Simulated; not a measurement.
# CuO: magnetic states

The task, for CuO: compare magnetic states.

Computed with an electronic-structure code (DFT r2SCAN+U, scalar-relativistic, plane waves, PAW, unless a step's input says otherwise).

### 1 Starting point

The structure is monoclinic, space group C2/c (No. 15). Conventional cell: a = 4.684 Å, b = 3.423 Å, c = 5.129 Å, α = 90.00°, β = 99.54°, γ = 90.00°. Cu (site symmetry -1) is surrounded by 4 O at 1.95 to 1.96 Å. O (site symmetry 2) is surrounded by 4 Cu at 1.95 to 1.96 Å.

As a file:

```
CELL_PARAMETERS angstrom
9.36800 0.00000 0.00000
0.00000 3.42300 0.00000
-1.70012 0.00000 10.11613
ATOMIC_POSITIONS crystal
Cu 0.12500 0.25000 0.00000
Cu 0.12500 0.25000 0.50000
Cu 0.62500 0.25000 0.00000
Cu 0.62500 0.25000 0.50000
Cu 0.37500 0.75000 0.00000
Cu 0.37500 0.75000 0.50000
Cu 0.87500 0.75000 0.00000
Cu 0.87500 0.75000 0.50000
Cu 0.12500 0.75000 0.25000
Cu 0.12500 0.75000 0.75000
Cu 0.62500 0.75000 0.25000
Cu 0.62500 0.75000 0.75000
Cu 0.37500 0.25000 0.25000
Cu 0.37500 0.25000 0.75000
Cu 0.87500 0.25000 0.25000
Cu 0.87500 0.25000 0.75000
O 0.00000 0.41840 0.12500
O 0.00000 0.41840 0.62500
O 0.50000 0.41840 0.12500
O 0.50000 0.41840 0.62500
O 0.25000 0.91840 0.12500
O 0.25000 0.91840 0.62500
O 0.75000 0.91840 0.12500
O 0.75000 0.91840 0.62500
O 0.00000 0.58160 0.37500
O 0.00000 0.58160 0.87500
O 0.50000 0.58160 0.37500
O 0.50000 0.58160 0.87500
O 0.25000 0.08160 0.37500
O 0.25000 0.08160 0.87500
O 0.75000 0.08160 0.37500
O 0.75000 0.08160 0.87500
```

The structure rests on an entry of the Crystallography Open Database; cell or positions may have been set otherwise for this series.

### 2 Single point: CuO

File input.yaml:

```yaml
crystal:
  lattice:
    - [9.368, 0.0, 0.0]
    - [0.0, 3.423, 0.0]
    - [-1.700121148, 0.0, 10.1161332574]
  atoms:
    - { symbol: Cu, position: [0.125, 0.25, 0.0], spin: 1.0 }
    - { symbol: Cu, position: [0.125, 0.25, 0.5], spin: -1.0 }
    - { symbol: Cu, position: [0.625, 0.25, 0.0], spin: -1.0 }
    - { symbol: Cu, position: [0.625, 0.25, 0.5], spin: 1.0 }
    - { symbol: Cu, position: [0.375, 0.75, 0.0], spin: -1.0 }
    - { symbol: Cu, position: [0.375, 0.75, 0.5], spin: 1.0 }
    - { symbol: Cu, position: [0.875, 0.75, 0.0], spin: 1.0 }
    - { symbol: Cu, position: [0.875, 0.75, 0.5], spin: -1.0 }
    - { symbol: Cu, position: [0.125, 0.75, 0.25], spin: 1.0 }
    - { symbol: Cu, position: [0.125, 0.75, 0.75], spin: -1.0 }
    - { symbol: Cu, position: [0.625, 0.75, 0.25], spin: -1.0 }
    - { symbol: Cu, position: [0.625, 0.75, 0.75], spin: 1.0 }
    - { symbol: Cu, position: [0.375, 0.25, 0.25], spin: 1.0 }
    - { symbol: Cu, position: [0.375, 0.25, 0.75], spin: -1.0 }
    - { symbol: Cu, position: [0.875, 0.25, 0.25], spin: -1.0 }
    - { symbol: Cu, position: [0.875, 0.25, 0.75], spin: 1.0 }
    - { symbol: O, position: [0.0, 0.4184, 0.125] }
    - { symbol: O, position: [0.0, 0.4184, 0.625] }
    - { symbol: O, position: [0.5, 0.4184, 0.125] }
    - { symbol: O, position: [0.5, 0.4184, 0.625] }
    - { symbol: O, position: [0.25, 0.9184, 0.125] }
    - { symbol: O, position: [0.25, 0.9184, 0.625] }
    - { symbol: O, position: [0.75, 0.9184, 0.125] }
    - { symbol: O, position: [0.75, 0.9184, 0.625] }
    - { symbol: O, position: [0.0, 0.5816, 0.375] }
    - { symbol: O, position: [0.0, 0.5816, 0.875] }
    - { symbol: O, position: [0.5, 0.5816, 0.375] }
    - { symbol: O, position: [0.5, 0.5816, 0.875] }
    - { symbol: O, position: [0.25, 0.0816, 0.375] }
    - { symbol: O, position: [0.25, 0.0816, 0.875] }
    - { symbol: O, position: [0.75, 0.0816, 0.375] }
    - { symbol: O, position: [0.75, 0.0816, 0.875] }
magnetization:
  spin_polarized: true
scf:
  occupations: { method: gaussian, width: 0.02 }
output:
  forces: true
  stress: true
  populations: true
  write_density: true
  write_potential: true
  elf: true
  volumetric_format: npy
hamiltonian:
  hubbard: { sites: [{ species: Cu, l: d, u_eff: 4.0 }] }
  xc: r2scan
kpoints:
  mp_grid: { grid: [2, 6, 2] }
```

Started as:

```
$ dft run input.yaml --threads 4 --pin off --max-ram 12288MiB --backend cpu --events-out ev --progress --plain --runs-dir out
```

Output:

```text
Warning: RAYON_NUM_THREADS=4 ignored (pool sized by the plan → 4); use --threads N
Cu: projections on atomic orbitals take those of the free atom [Ne] 3s2 3p6 3d10 4s1, of charge +0.00 (hamiltonian.pseudopotentials.projection_atoms); the dataset's partial waves leave at most 2.0e-6 of an orbital's norm unspanned inside its sphere
O: projections on atomic orbitals take those of the free atom [He] 2s2 2p4, of charge +0.00 (hamiltonian.pseudopotentials.projection_atoms); the dataset's partial waves leave at most 1.9e-8 of an orbital's norm unspanned inside its sphere
Engine: dft, aarch64-unknown-linux-gnu
Pseudopotentials: kind: paw
Pseudopotential: Cu, paw, valence charge 19, recommended cutoff 500 eV (meta_gga), Cu.paw
Pseudopotential: O, paw, valence charge 6, recommended cutoff 500 eV (meta_gga), O.paw
Functional definition: r2SCAN
  parameter k0 = 0.174
  parameter k1 = 0.065
  parameter a1 = 4.9479
  exchange = r2scan_x(k0 = k0, k1 = k1, a1 = a1)
  correlation = r2scan_c
Crystal: 32 atoms, lattice volume = 324.391 Å³
Basis set: ecut = 500 eV, 8225 PW (Γ), exchange–correlation on 288×100×300 points (64 copies of the dense FFT grid, shifted against one another)
Bands: 250, of which v1, the nominal top of the filled ones, is band 200 counted from 1 (199 counted from 0)
Symmetry: 8 space group operations
Space group: P21/c (ITA 14), of the structure as read, at distance tolerance 6.9e-5 Å
Magnetic group: BNS 14.80 (UNI 87), of the structure as read, at distance tolerance 6.9e-5 Å
k-points: 16 of 24
Non-local potential: Cu, projectors of the file, l = 0: 3, l = 1: 2, l = 2: 3, l = 3: 1
Non-local potential: O, projectors of the file, l = 0: 2, l = 1: 2, l = 2: 1
PAW form: soft (Blöchl's): semilocal exchange-correlation on the pseudo side does not see the compensation charge
PAW frozen core: Cu, regenerated for the run's functional (the file was generated under x = pbe(κ = 0.804, μ = 0.2195149727645171), c = pbe(β = 0.06672455060314922))
PAW frozen core: O, regenerated for the run's functional (the file was generated under x = pbe(κ = 0.804, μ = 0.2195149727645171), c = pbe(β = 0.06672455060314922))
PAW one-centre angular grid: Cu, 590 points (default); XC on 160 Gauss nodes
PAW one-centre angular grid: O, 302 points (default); XC on 160 Gauss nodes
Initial density: superposition of atomic densities (chi_scale 0.1, normalization cell, long waves kept (reshape's long-wave potential 0.00 eV rms))
Starting moments: Σ|m| = 16 μB on 16 of 32 sites
Starting magnetic order: antiferromagnet; a translation exchanges its spin sublattices: spin-degenerate at every k-point
Initial wavefunctions: pseudopotential atomic-orbital guess
Functional: x = r2scan, c = r2scan; τ floored in thin density (d = 2e-4 eV/Å³)
the translation (0, 0, 0.5) carries every atom to within crystal.symmetry.tolerance of an atom of its element with the starting moment reversed, but both spin channels are solved: the dense FFT box has an odd point count along it
iter 1 solved again at ethr=2.64e-3 eV; its pass at ethr=3.10e-3 eV (dr2=1.06e1 eV) is discarded
SCF iter   1: F=—  HF=-115156.504430 eV  |F-HF|=—  |Δ(HF+E_count)|=         —  Δρ=8.33e-2 (↑8.33e-2 ↓8.33e-2)  dr2=1.06e1  dr2_τ=2.26e-1  dr2_m=1.62e1  M=-0.000 μB ∫|m|=6.784 μB  β_m=0.30  ethr=2.64e-3  ⟨swp⟩=1.7  Hψ=35108  notcnv=0
preconditioner: auto → Resta (q_TF=auto, 2.825 Å⁻¹)  ε∞=6.6  [insulator: Δε(μ)=0.035 eV  Ē_g=14.396 eV  σ=0.020 eV  W_gap=0.58  n_scr=134 (ndim 8)  ℏωp=34.0 eV  f_vac=0.000  D(μ)=6.79/eV (n_scr^D=32)  ε∞_Penn≈6.6]
spin=Collinear: Resta preconditioning applied to the charge; magnetization (m = ρ↑ − ρ↓) channel mixes plain (no charge-response kernel on spin).
SCF iter   2: F=—  HF=-115159.096562 eV  |F-HF|=—  |Δ(HF+E_count)|=    2.59e0  Δρ=4.39e-2 (↑4.39e-2 ↓4.39e-2)  dr2=1.68e0  dr2_τ=1.10e-1  dr2_m=4.32e0  M=0.000 μB ∫|m|=9.157 μB  β_m=0.30  ethr=2.64e-3  ⟨swp⟩=2.0  Hψ=12230  notcnv=0  κ⁻¹=1.0e0(r=1)
[... 11 lines left out ...]
spin-set hold released at iteration 12 (site moments contracting): the magnetisation degrees of freedom join the quasi-Newton model from the next iteration; the mixer history was flushed
[... 8 lines left out ...]
SCF iter  21: F=—  HF=-115168.956278 eV  |F-HF|=—  |Δ(HF+E_count)|=   2.30e-6  Δρ=1.99e-5 (↑1.99e-5 ↓1.99e-5)  dr2=2.62e-6  dr2_τ=1.23e-8  dr2_m=1.77e-7  M=0.000 μB ∫|m|=14.276 μB  β_m=0.30  ethr=5.64e-10  ⟨swp⟩=2.0  Hψ=13060  notcnv=0  defer=1340  κ⁻¹=5.9e-7(r=8)
SCF iter  22: F=—  HF=-115168.956277 eV  |F-HF|=—  |Δ(HF+E_count)|=   5.99e-7  Δρ=1.62e-5 (↑1.62e-5 ↓1.62e-5)  dr2=1.64e-6  dr2_τ=7.96e-9  dr2_m=1.01e-7  M=0.000 μB ∫|m|=14.276 μB  β_m=0.30  ethr=5.64e-10  ⟨swp⟩=1.0  Hψ=6660  notcnv=0  defer=1340  κ⁻¹=1.6e-7(r=8)
SCF iter  23: F=-115168.956277 eV  HF=-115168.956277 eV  |F-HF|=6.98e-8  |Δ(HF+E_count)|=   1.28e-7  Δρ=2.46e-6 (↑2.46e-6 ↓2.46e-6)  dr2=2.12e-8  dr2_τ=2.78e-10  dr2_m=3.90e-9  M=0.000 μB ∫|m|=14.275 μB  ethr=2.50e-11  ⟨swp⟩=10.6  Hψ=56381  notcnv=0
SCF 1 converged in 23 iterations: F = -115168.956277 eV  dr2 = 2.12e-8
this state was not tested for a lower state beside it, because the mixer in use, unlike msr1, does not test its closes by its own steps (another_mixer; see scf.mixing.algorithm and scf.lower_state_search)
SCF converged after 23 iterations
Magnetization: 0.0000 μB (200.0000 up, 200.0000 down)
Absolute magnetization: 14.0949 μB (∫|ρ↑−ρ↓|, with the PAW one-centre terms)
Spin contamination: 7.1718 ħ² per cell (⟨S²⟩ above its minimum at these occupations)
Per-site moments (μB) at R_I (Å): [(0.6548025064270058, 0.8047527440498596), (-0.6548025052862188, 0.8047527440498599), (-0.6548025052862189, 0.8047527440498596), (0.654802506427006, 0.8047527440498599), (-0.6548025052862182, 0.8047527440498596), (0.6548025064270064, 0.8047527440498597), (0.6548025064270063, 0.8047527440498597), (-0.6548025052862182, 0.8047527440498599), (0.6548025064270063, 0.8047527440498597), (-0.6548025052862188, 0.8047527440498596), (-0.6548025052862184, 0.8047527440498596), (0.654802506427007, 0.8047527440498596), (0.6548025064270063, 0.8047527440498596), (-0.6548025052862193, 0.8047527440498596), (-0.6548025052862189, 0.8047527440498596), (0.6548025064270064, 0.8047527440498596), (0.13874660887062218, 0.8047527440498597), (-0.1387466100730315, 0.8047527440498596), (-0.1387466100730316, 0.8047527440498597), (0.13874660887062212, 0.8047527440498596), (0.13874660887062243, 0.8047527440498596), (-0.1387466100730314, 0.8047527440498596), (-0.13874661007303135, 0.8047527440498596), (0.13874660887062248, 0.8047527440498599), (-0.13874661007303168, 0.8047527440498596), (0.13874660887062207, 0.8047527440498596), (0.138746608870622, 0.8047527440498596), (-0.1387466100730316, 0.8047527440498596), (0.13874660887062207, 0.8047527440498597), (-0.13874661007303182, 0.8047527440498596), (-0.13874661007303174, 0.8047527440498596), (0.13874660887062198, 0.8047527440498599)]
Free energy (F): -115168.956277 eV
Harris-Foulkes:  -115168.956277 eV  (|F-HF|=6.98e-8)
Internal energy: -115168.956277 eV  (E = F + TS)
E sigma→0 (E₀):  -115168.956277 eV
Fermi energy:    11.845473 eV
--- Per-component energies (eV) ---
  E_band       = -7715.671938
  E_kinetic    = 7549.296244
  E_local      = -77331.251074  (includes V_loc(G=0)·N_el)
  E_nonlocal   = 7060.262091
  E_hartree    = 33505.662218
  E_xc         = -2496.332190
  E_vxc        = -3646.219866  (∫ρ·V_xc dr)
  E_hubbard    = 9.799766  (on-site DFT+U / exact-exchange correction)
  E_vhub       = -278.424354  (the Hubbard potential's part of the band-sum identity)
  E_paw        = -29350.595547  (= ΣΔE_a)
  E_vpaw       = -8322.635341  (= ΣTr[D̂ρ^β])
  E_aug_tail   = 0.019689  (compensation charges beyond the density's cutoff)
  E_vtau       = 242.001565  (kinetic-family band-sum trace: ∫τ·v_τ [+ j·A + Jᵃ·Aᵃ] dr)
  E_ewald      = -54110.488692
  E_core_change = -5.328782  (= ΣΔE_core)
  E_smearing   = -0.000000  (= −TS)
  E_closure    = -0.000000  (closes the sum)
  Σ components = -115168.956277   (vs F -115168.956277, Δ=0.00e0)
--- Forces (eV/Å), atoms counted from 1 ---
  atom   1  Cu    -0.09933349     0.06573729     0.04147660
  atom   2  Cu    -0.09933360     0.06573732     0.04147664
  atom   3  Cu    -0.09933360     0.06573732     0.04147664
  atom   4  Cu    -0.09933349     0.06573729     0.04147660
  atom   5  Cu     0.09933360    -0.06573732    -0.04147664
  atom   6  Cu     0.09933349    -0.06573729    -0.04147660
  atom   7  Cu     0.09933349    -0.06573729    -0.04147660
  atom   8  Cu     0.09933360    -0.06573732    -0.04147664
  atom   9  Cu     0.09933349     0.06573729    -0.04147660
  atom  10  Cu     0.09933360     0.06573732    -0.04147664
  atom  11  Cu     0.09933360     0.06573732    -0.04147664
  atom  12  Cu     0.09933349     0.06573729    -0.04147660
  atom  13  Cu    -0.09933349    -0.06573729     0.04147660
  atom  14  Cu    -0.09933360    -0.06573732     0.04147664
  atom  15  Cu    -0.09933360    -0.06573732     0.04147664
  atom  16  Cu    -0.09933349    -0.06573729     0.04147660
  atom  17  O     -0.02014341     0.03658593     0.02557978
  atom  18  O     -0.02014343     0.03658599     0.02557978
  atom  19  O     -0.02014343     0.03658599     0.02557978
  atom  20  O     -0.02014341     0.03658593     0.02557978
  atom  21  O      0.02014341     0.03658593    -0.02557978
  atom  22  O      0.02014343     0.03658599    -0.02557978
  atom  23  O      0.02014343     0.03658599    -0.02557978
  atom  24  O      0.02014341     0.03658593    -0.02557978
  atom  25  O      0.02014343    -0.03658599    -0.02557978
  atom  26  O      0.02014341    -0.03658593    -0.02557978
  atom  27  O      0.02014341    -0.03658593    -0.02557978
  atom  28  O      0.02014343    -0.03658599    -0.02557978
  atom  29  O     -0.02014341    -0.03658593     0.02557978
  atom  30  O     -0.02014343    -0.03658599     0.02557978
  atom  31  O     -0.02014343    -0.03658599     0.02557978
  atom  32  O     -0.02014341    -0.03658593     0.02557978
  max |Σ_I F_I| component: 1.53e-16 eV/Å
--- Stress (GPa, compression-positive) ---
       -0.275639      -0.000000       0.016014
       -0.000000       1.028004      -0.000000
        0.016268      -0.000000       0.698923
  P = ⅓ Tr σ = 0.4838 GPa (4.838 kbar)
--- Band table (eV; the first three rows and the last of 32) ---
[... 4 lines left out ...]
Occupation matrices written to <dir>
--- Löwdin populations: 32 sites ---
  site symbol       q [e]    m [muB]
     0     Cu     17.8650     0.5860
     1     Cu     17.8650    -0.5860
     2     Cu     17.8650    -0.5860
     3     Cu     17.8650     0.5860
     4     Cu     17.8650    -0.5860
     5     Cu     17.8650     0.5860
     6     Cu     17.8650     0.5860
     7     Cu     17.8650    -0.5860
     8     Cu     17.8650     0.5860
     9     Cu     17.8650    -0.5860
    10     Cu     17.8650    -0.5860
    11     Cu     17.8650     0.5860
    12     Cu     17.8650     0.5860
    13     Cu     17.8650    -0.5860
    14     Cu     17.8650    -0.5860
    15     Cu     17.8650     0.5860
    16      O      7.0134     0.1809
    17      O      7.0134    -0.1809
    18      O      7.0134    -0.1809
    19      O      7.0134     0.1809
    20      O      7.0134     0.1809
    21      O      7.0134    -0.1809
    22      O      7.0134    -0.1809
    23      O      7.0134     0.1809
    24      O      7.0134    -0.1809
    25      O      7.0134     0.1809
    26      O      7.0134     0.1809
    27      O      7.0134    -0.1809
    28      O      7.0134     0.1809
    29      O      7.0134    -0.1809
    30      O      7.0134    -0.1809
    31      O      7.0134     0.1809
  spilling = 0.004863 (of n_electrons = 400.000000)
```

Run time: 4.6 min. Hardware: 4 threads of Arm Neoverse V1, shared host; peak memory 4.6 GiB.

Per atom:

```
atom  moment in the atom's sphere (μB)  Löwdin electrons
 Cu1                              0.65             17.86
 Cu2                             -0.65             17.86
 Cu3                             -0.65             17.86
 Cu4                              0.65             17.86
 Cu5                             -0.65             17.86
 Cu6                              0.65             17.86
 Cu7                              0.65             17.86
 Cu8                             -0.65             17.86
 Cu9                              0.65             17.86
Cu10                             -0.65             17.86
Cu11                             -0.65             17.86
Cu12                              0.65             17.86
Cu13                              0.65             17.86
Cu14                             -0.65             17.86
Cu15                             -0.65             17.86
Cu16                              0.65             17.86
 O17                              0.14              7.01
 O18                             -0.14              7.01
 O19                             -0.14              7.01
 O20                              0.14              7.01
 O21                              0.14              7.01
 O22                             -0.14              7.01
 O23                             -0.14              7.01
 O24                              0.14              7.01
 O25                             -0.14              7.01
 O26                              0.14              7.01
 O27                              0.14              7.01
 O28                             -0.14              7.01
 O29                              0.14              7.01
 O30                             -0.14              7.01
 O31                             -0.14              7.01
 O32                              0.14              7.01
```

The Löwdin counts miss 1.94 of the 400 electrons, which the atomic orbitals do not span, so they are no charges.

Density in a lattice plane of the grid's cell (edges 9.37 and 10.26 Å, at 0.250 of the third edge), which holds Cu.

Ten even steps from '0' (0.06 e/Å³) to '9' (55.63 e/Å³):
```
0011000000000110000000
0000000000000000000000
0000000000000000000000
0000000011000000000110
0000000194000000001940
0000000010000000000100
0000000000000000000000
0000000000000000000000
0001000000000010000000
0049100000000491000000
0011000000000110000000
0000000000000000000000
0000000000000000000000
0000000011000000000110
0000000194000000001940
0000000010000000000100
0000000000000000000000
0000000000000000000000
0001000000000010000000
0049100000000491000000
```
Columns run along the first of these edges and rows up along the second, over one cell in 22 and 20 even steps from the bottom left corner. Atoms in the plane (fractional): Cu at (0.12, 0.00), Cu at (0.12, 0.50), Cu at (0.62, 0.00), Cu at (0.62, 0.50), Cu at (0.37, 0.25), Cu at (0.38, 0.75), Cu at (0.88, 0.25), Cu at (0.88, 0.75).

ELF in the same plane.

Values, 12 rows by 10 columns:
```
0.20 0.16 0.50 0.70 0.05 0.19 0.16 0.51 0.70 0.05
0.20 0.05 0.69 0.51 0.16 0.19 0.05 0.70 0.50 0.16
0.10 0.04 0.07 0.23 0.77 0.10 0.04 0.07 0.23 0.77
0.79 0.27 0.11 0.12 0.13 0.78 0.27 0.11 0.12 0.13
0.79 0.13 0.12 0.11 0.27 0.78 0.12 0.12 0.11 0.27
0.10 0.77 0.23 0.07 0.04 0.10 0.77 0.23 0.07 0.04
0.20 0.16 0.50 0.70 0.05 0.19 0.16 0.51 0.70 0.05
0.20 0.05 0.69 0.51 0.16 0.19 0.05 0.70 0.50 0.16
0.10 0.04 0.07 0.23 0.77 0.10 0.04 0.07 0.23 0.77
0.79 0.27 0.11 0.12 0.13 0.78 0.27 0.11 0.12 0.13
0.79 0.13 0.12 0.11 0.27 0.78 0.12 0.12 0.11 0.27
0.10 0.77 0.23 0.07 0.04 0.10 0.77 0.23 0.07 0.04
```
Columns run along the first of these edges and rows up along the second, over one cell in 10 and 12 even steps from the bottom left corner. Atoms in the plane (fractional): Cu at (0.12, 0.00), Cu at (0.12, 0.50), Cu at (0.62, 0.00), Cu at (0.62, 0.50), Cu at (0.37, 0.25), Cu at (0.38, 0.75), Cu at (0.88, 0.25), Cu at (0.88, 0.75).

Both are smooth fields of the valence electrons: close to the nuclei they are not physical.

Spin density (up less down) in a lattice plane of the grid's cell (edges 9.37 and 10.26 Å, at 0.250 of the third edge), which holds Cu.

Values in e/Å³, 12 rows by 10 columns:
```
-0.01  0.00 -0.01 -0.03  0.00  0.01  0.00  0.01  0.02  0.00
 0.00  0.00 -0.02  0.01  0.00  0.00  0.00  0.02  0.00  0.00
 0.00  0.00  0.00 -0.02 -1.54  0.00  0.00  0.00  0.02  1.61
 0.00 -0.01  0.00  0.00 -0.01  0.00  0.01  0.00  0.00  0.01
-0.04 -0.01  0.00  0.00  0.01  0.04  0.01  0.00  0.00 -0.01
 0.00 -1.61 -0.02  0.00  0.00  0.00  1.54  0.02  0.00  0.00
 0.01  0.00  0.01  0.03  0.00 -0.01  0.00 -0.01 -0.02  0.00
 0.00  0.00  0.02 -0.01  0.00  0.00  0.00 -0.02  0.00  0.00
 0.00  0.00  0.00  0.02  1.54  0.00  0.00  0.00 -0.02 -1.61
 0.00  0.01  0.00  0.00  0.01  0.00 -0.01  0.00  0.00 -0.01
 0.04  0.01  0.00  0.00 -0.01 -0.04 -0.01  0.00  0.00  0.01
 0.00  1.61  0.02  0.00  0.00  0.00 -1.54 -0.02  0.00  0.00
```
Columns run along the first of these edges and rows up along the second, over one cell in 10 and 12 even steps from the bottom left corner. Atoms in the plane (fractional): Cu at (0.12, 0.00), Cu at (0.12, 0.50), Cu at (0.62, 0.00), Cu at (0.62, 0.50), Cu at (0.37, 0.25), Cu at (0.38, 0.75), Cu at (0.88, 0.25), Cu at (0.88, 0.75).

The highest ELF values outside the cores: 0.83 in the shell around O, 0.6 Å from O.

(Continued in part 2 of 4.)
